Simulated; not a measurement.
# CH6OSSi2: single points with varied inputs, part 2 of 2

Gaussian basis; the settings change from run to run. The steps go on from the part before.

**7. SVWN5/6-31++G****

This run has density fitting with cc-pVTZ-jkfit, high accuracy.

Contents of in.yaml:

```yaml
crystal:
  periodic: [false, false, false]
  atoms:
    - {symbol: O, position_ang: [-1.928662, 0.917608, -1.513196]}
    - {symbol: C, position_ang: [-0.789223, 1.094518, -1.164727]}
    - {symbol: Si, position_ang: [0.343993, -0.361135, -0.586707]}
    - {symbol: Si, position_ang: [0.885047, -0.073364, 1.674648]}
    - {symbol: S, position_ang: [-0.817097, -2.105965, -0.942558]}
    - {symbol: H, position_ang: [-0.373233, 2.128229, -1.162133]}
    - {symbol: H, position_ang: [1.581375, -0.300072, -1.414754]}
    - {symbol: H, position_ang: [1.685678, -1.235601, 2.141051]}
    - {symbol: H, position_ang: [1.681792, 1.170393, 1.859982]}
    - {symbol: H, position_ang: [-0.365961, 0.019375, 2.470421]}
    - {symbol: H, position_ang: [-1.838311, -1.311083, -1.341527]}
basis:
  gaussian: {orbitals: "6-31++G**", fitting: {mean_field: cc-pVTZ-jkfit}}
hamiltonian: {xc: {name: SVWN5}}
accuracy: high
output: {forces: true}
```

The run is started by

```sh
> dft run in.yaml --threads 4 --pin off --events-out ev --progress --plain --max-ram 10444MiB
```

Output:

```text
Functional definition: SVWN5
  name "SVWN5"
  cite "Dirac, Proc. Camb. Phil. Soc. 26, 376 (1930) doi:10.1017/S0305004100016108"
  cite "Slater, Phys. Rev. 81, 385 (1951) doi:10.1103/PhysRev.81.385"
  cite "Vosko, Wilk & Nusair, Can. J. Phys. 58, 1200 (1980) doi:10.1139/p80-159"
  exchange = slater_x
  correlation = vwn5_c
701 factors; integrals over basis functions are off by at most 2.4e-1 eV
mean field evaluation 1: about -29640.0564 eV, gradient 4.8e1 eV
mean field evaluation 2: about -29617.5271 eV, gradient 1.1e2 eV
mean field evaluation 4: about -29645.6510 eV, gradient 1.1e1 eV
mean field evaluation 8: about -29645.9131 eV, gradient 1.2e-1 eV
mean field evaluation 16: about -29645.9148 eV, gradient 2.3e-5 eV
mean field -29645.91482222 eV, -1089.4672749939 hartree, gradient 4.9e-8 eV, S^2 0.000000; 0 other end points of the search recorded, 0 dependent functions left out
the calculation of the forces begins
reference -29645.91482922 eV, -1089.4672752511 hartree; 32, 32 occupied and 111, 111 virtual orbitals, 701 factors
Total energy: -29645.91482922 eV, -1089.4672752511 hartree
Atom 0 at    -1.928662     0.917608    -1.513196 Å, force    -1.137192    -0.330299    -0.342721 eV/Å
Atom 1 at    -0.789223     1.094518    -1.164727 Å, force     0.964693    -0.188148     0.339175 eV/Å
Atom 2 at     0.343993    -0.361135    -0.586707 Å, force    -0.075133     0.036804     0.283689 eV/Å
Atom 3 at     0.885047    -0.073364     1.674648 Å, force    -0.078915    -0.013360    -0.317049 eV/Å
Atom 4 at    -0.817097    -2.105965    -0.942558 Å, force     0.326087    -0.332275     0.114234 eV/Å
Atom 5 at    -0.373233     2.128229    -1.162133 Å, force     0.182122     0.368208     0.017972 eV/Å
Atom 6 at     1.581375    -0.300072    -1.414754 Å, force     0.197650     0.029669    -0.141779 eV/Å
Atom 7 at     1.685678    -1.235601     2.141051 Å, force     0.122662    -0.179341     0.066500 eV/Å
Atom 8 at     1.681792     1.170393     1.859982 Å, force     0.124971     0.192638     0.025935 eV/Å
Atom 9 at    -0.365961     0.019375     2.470421 Å, force    -0.196630     0.012119     0.116032 eV/Å
Atom 10 at    -1.838311    -1.311083    -1.341527 Å, force    -0.430315     0.403985    -0.161989 eV/Å
Dipole moment:     0.368458     0.317327     0.156072 e Å
```

It took 1.1 s on 4 threads of Intel Xeon Platinum 8488C, shared host.

Largest force 1.233 eV/Å, dipole 2.45 D.

**8. B2PLYP/cc-pVDZ**

This run has high accuracy.

Edit in.yaml of step 7 so:

```diff
@@ -15,5 +15,4 @@
 basis:
-  gaussian: {orbitals: "6-31++G**", fitting: {mean_field: cc-pVTZ-jkfit}}
-hamiltonian: {xc: {name: SVWN5}}
+  gaussian: {orbitals: cc-pVDZ}
+hamiltonian: {xc: {name: B2PLYP}}
 accuracy: high
-output: {forces: true}
```

Same command.

Output:

```text
Functional definition: B2PLYP
  name "B2PLYP"
  cite "Grimme, J. Chem. Phys. 124, 034108 (2006) doi:10.1063/1.2148954"
  cite "Becke, Phys. Rev. A 38, 3098 (1988) doi:10.1103/PhysRevA.38.3098"
  cite "Lee, Yang & Parr, Phys. Rev. B 37, 785 (1988) doi:10.1103/PhysRevB.37.785"
  parameter a = 0.53
  parameter c = 0.27
  exchange = (1 - a)*b88_x + a*exact_x
  correlation = (1 - c)*lyp_c + c*(mp2_os + mp2_ss)
2656 factors; integrals over basis functions are off by at most 4.0e-9 eV
mean field evaluation 1: about -29749.8200 eV, gradient 3.3e1 eV
mean field evaluation 2: about -29750.2976 eV, gradient 3.3e1 eV
mean field evaluation 4: about -29752.6371 eV, gradient 4.4e0 eV
mean field evaluation 8: about -29752.6982 eV, gradient 2.9e-1 eV
mean field evaluation 16: about -29752.6986 eV, gradient 3.5e-4 eV
mean field -29752.69858444 eV, -1093.3915058748 hartree, gradient 2.6e-8 eV, S^2 0.000000; 0 other end points of the search recorded, 0 dependent functions left out
17 core orbitals not correlated: weight in the atoms' cores, before any rotation towards them, 1.000 or more for the frozen orbitals, at most 0.000 for the correlated occupied ones
reference -29752.69861488 eV, -1093.3915069933 hartree; 15, 15 occupied and 80, 80 virtual orbitals, 2656 factors
second order -21.86173462 eV of doubles, -0.00000000 eV of singles
Total energy: -29758.60128322 eV, -1093.6084260540 hartree
```

It took 4 s on 4 threads of Intel Xeon Platinum 8488C, shared host; peak memory 0.55 GiB.

**9. r2SCAN50/STO-3G**

Options: atoms shaken by 0.08 Å, high accuracy.

Contents of in.yaml:

```yaml
crystal:
  periodic: [false, false, false]
  atoms:
    - {symbol: O, position_ang: [-2.054592, 0.955477, -1.619040]}
    - {symbol: C, position_ang: [-0.779808, 1.088837, -1.285405]}
    - {symbol: Si, position_ang: [0.159276, -0.326088, -0.623365]}
    - {symbol: Si, position_ang: [0.947211, -0.269157, 1.745961]}
    - {symbol: S, position_ang: [-0.873945, -1.954786, -0.868081]}
    - {symbol: H, position_ang: [-0.387845, 2.234503, -1.116778]}
    - {symbol: H, position_ang: [1.653739, -0.184627, -1.508973]}
    - {symbol: H, position_ang: [1.712083, -1.239097, 2.346764]}
    - {symbol: H, position_ang: [1.568941, 1.121049, 1.956584]}
    - {symbol: H, position_ang: [-0.281915, 0.088470, 2.606423]}
    - {symbol: H, position_ang: [-1.763906, -1.230805, -1.165991]}
basis:
  gaussian: {orbitals: STO-3G}
hamiltonian: {xc: {name: r2SCAN50}}
accuracy: high
```

The command is unchanged.

Output:

```text
Functional definition: r2SCAN50
  name "r2SCAN50"
  cite "Bursch, Neugebauer, Ehlert & Grimme, J. Chem. Phys. 156, 134105 (2022) doi:10.1063/5.0086040"
  cite "Furness, Kaplan, Ning, Perdew & Sun, J. Phys. Chem. Lett. 11, 8208 (2020) doi:10.1021/acs.jpclett.0c02405"
  cite "Furness, Kaplan, Ning, Perdew & Sun, J. Phys. Chem. Lett. 11, 9248 (2020) doi:10.1021/acs.jpclett.0c03077"
  parent r2scan
  parameter a = 0.5
  parameter k0 = 0.174
  parameter k1 = 0.065
  parameter a1 = 4.9479
  exchange = (1 - a)*r2scan_x(k0 = k0, k1 = k1, a1 = a1) + a*exact_x
  correlation = r2scan_c
892 factors; integrals over basis functions are off by at most 2.0e-8 eV
mean field evaluation 1: about -29417.5030 eV, gradient 3.7e1 eV
mean field evaluation 2: about -29410.9215 eV, gradient 6.6e1 eV
mean field evaluation 4: about -29422.3034 eV, gradient 2.0e0 eV
mean field evaluation 8: about -29422.2853 eV, gradient 1.5e-1 eV
mean field evaluation 16: about -29422.2854 eV, gradient 8.0e-5 eV
mean field -29422.28541872 eV, -1081.2490459964 hartree, gradient 7.1e-8 eV, S^2 0.000000; 0 other end points of the search recorded, 0 dependent functions left out
reference -29422.28541903 eV, -1081.2490460081 hartree; 32, 32 occupied and 11, 11 virtual orbitals, 892 factors
Total energy: -29422.28541903 eV, -1081.2490460081 hartree
```

Wall time 1.5 s (4 threads of Intel Xeon Platinum 8488C, shared host); peak memory 0.26 GiB.

**10. wB97X-V/def2-mTZVP**

Set apart from the defaults: coordinates scaled by 0.92.

Contents of in.yaml:

```yaml
crystal:
  periodic: [false, false, false]
  atoms:
    - {symbol: O, position_ang: [-1.774369, 0.844199, -1.392140]}
    - {symbol: C, position_ang: [-0.726085, 1.006957, -1.071549]}
    - {symbol: Si, position_ang: [0.316474, -0.332244, -0.539770]}
    - {symbol: Si, position_ang: [0.814243, -0.067495, 1.540676]}
    - {symbol: S, position_ang: [-0.751730, -1.937488, -0.867153]}
    - {symbol: H, position_ang: [-0.343374, 1.957971, -1.069163]}
    - {symbol: H, position_ang: [1.454865, -0.276066, -1.301574]}
    - {symbol: H, position_ang: [1.550824, -1.136753, 1.969767]}
    - {symbol: H, position_ang: [1.547248, 1.076761, 1.711184]}
    - {symbol: H, position_ang: [-0.336684, 0.017825, 2.272788]}
    - {symbol: H, position_ang: [-1.691246, -1.206197, -1.234205]}
basis:
  gaussian: {orbitals: def2-mTZVP}
hamiltonian: {xc: {name: wB97X-V}}
output: {forces: true}
```

The command is unchanged.

Output:

```text
Functional definition: wB97X-V
  name "wB97X-V"
  cite "Mardirossian & Head-Gordon, Phys. Chem. Chem. Phys. 16, 9904 (2014) doi:10.1039/C3CP54374A"
  cite "Becke, J. Chem. Phys. 107, 8554 (1997) doi:10.1063/1.475007"
  cite "Vydrov & Van Voorhis, J. Chem. Phys. 133, 244103 (2010) doi:10.1063/1.3521275"
  parameter omega = 0.3/bohr
  parameter cx = 0.167
  parameter cx1 = 0.603
  parameter cx2 = 1.194
  parameter css0 = 0.556
  parameter css1 = -0.257
  parameter cos0 = 1.219
  parameter cos1 = -1.850
  parameter b = 6.0
  parameter c = 0.01
  exchange = spin_sum(e_x_unif_sr(omega)*poly(b97_u_x, 1 - cx, cx1, cx2)) + cx*exact_x_sr(omega) + exact_x_lr(omega)
  correlation = spin_sum(e_c_pw_same_spin*poly(b97_u_same, css0, css1))
      + integral(e_c_pw_opposite_spin*poly(b97_u_opposite, cos0, cos1)) + vv10(b, c)
1161 factors; integrals over basis functions are off by at most 1.0e-3 eV
392 factors; integrals over basis functions are off by at most 1.3e-5 eV
mean field evaluation 1: about -29762.7104 eV, gradient 4.0e1 eV
mean field evaluation 2: about -29762.6012 eV, gradient 4.5e1 eV
mean field evaluation 4: about -29765.7618 eV, gradient 1.8e0 eV
mean field evaluation 8: about -29765.8869 eV, gradient 1.1e-1 eV
mean field evaluation 16: about -29765.8870 eV, gradient 6.0e-4 eV
mean field -29765.88695323 eV, -1093.8761694883 hartree, gradient 4.1e-5 eV, S^2 0.000000; 0 other end points of the search recorded, 0 dependent functions left out
the calculation of the forces begins
reference -29765.88695102 eV, -1093.8761694071 hartree; 32, 32 occupied and 95, 95 virtual orbitals, 1161 factors
Total energy: -29765.88695102 eV, -1093.8761694071 hartree
Atom 0 at    -1.774369     0.844199    -1.392140 Å, force   -12.883203    -1.723493    -3.974705 eV/Å
Atom 1 at    -0.726085     1.006957    -1.071549 Å, force     8.914675     1.420205     2.678817 eV/Å
Atom 2 at     0.316474    -0.332244    -0.539770 Å, force     1.886252     0.046960     0.651806 eV/Å
Atom 3 at     0.814243    -0.067495     1.540676 Å, force     0.143989     0.097685     0.070503 eV/Å
Atom 4 at    -0.751730    -1.937488    -0.867153 Å, force     0.452555    -5.856417     0.364464 eV/Å
Atom 5 at    -0.343374     1.957971    -1.069163 Å, force     1.529102     3.547353     0.040349 eV/Å
Atom 6 at     1.454865    -0.276066    -1.301574 Å, force     2.392260     0.191931    -1.569607 eV/Å
Atom 7 at     1.550824    -1.136753     1.969767 Å, force     1.550005    -2.242749     0.945121 eV/Å
Atom 8 at     1.547248     1.076761     1.711184 Å, force     1.534624     2.399299     0.412290 eV/Å
Atom 9 at    -0.336684     0.017825     2.272788 Å, force    -2.436723     0.186308     1.574669 eV/Å
Atom 10 at    -1.691246    -1.206197    -1.234205 Å, force    -3.083537     1.932920    -1.193706 eV/Å
Dipole moment:     0.274441     0.292982     0.095971 e Å
```

Run time: 4 s. Hardware: 4 threads of Intel Xeon Platinum 8488C, shared host; peak memory 0.42 GiB.

Largest force 13.592 eV/Å, dipole 1.98 D.

**11. The runs in one table**

| level | charge | multiplicity | geometry | functions | energy (eV) | time |
| --- | --- | --- | --- | --- | --- | --- |
| rPW86-PBE/aug-cc-pVTZ | 0 | 1 | relaxed | 380 | -29807.472 | 4.9 s |
| wB97/aug-pcseg-2 | 0 | 1 | relaxed | 380 | -29773.936 | 12 s |
| BHLYP/pcseg-2 | 1 | 2 | scaled | 246 | -29762.847 | 11 s |
| PBEsol/def2-TZVPP | 0 | 1 | relaxed | 272 | -29700.099 | 8 s |
| HF/6-31G* | 0 | 3 | relaxed | 99 | -29700.690 | 0.95 s |
| SVWN5/6-31++G** | 0 | 1 | relaxed | 143 | -29645.915 | 1.1 s |
| B2PLYP/cc-pVDZ | 0 | 1 | relaxed | 112 | -29758.601 | 4 s |
| r2SCAN50/STO-3G | 0 | 1 | shaken | 43 | -29422.285 | 1.5 s |
| wB97X-V/def2-mTZVP | 0 | 1 | scaled | 127 | -29765.887 | 4 s |

**12. Results**

This closing draws on all 2 parts.

| quantity | value |
| --- | --- |
| runs | 9 |
| quickest | HF/6-31G*, 0.95 s |
| slowest | wB97/aug-pcseg-2, 12 s |
| spread of total energies, same state and geometry | 161.6 eV |
| dipole, same state and geometry | 2.14 to 2.45 D |

wB97/aug-pcseg-2 took 12 times as long as HF/6-31G*. The jobs differ in tasks and options as well as level. The totals spread over 162 eV; they can't be compared across methods or bases. At the PBE0-D4/def2-TZVP geometry and in the same state, the sound runs without point charges leave forces up to 1.31 eV/Å (rPW86-PBE/aug-cc-pVTZ), against 13.6 eV/Å where the atoms were moved. At that geometry and state the dipole changes by 14 % between the lowest and highest value.
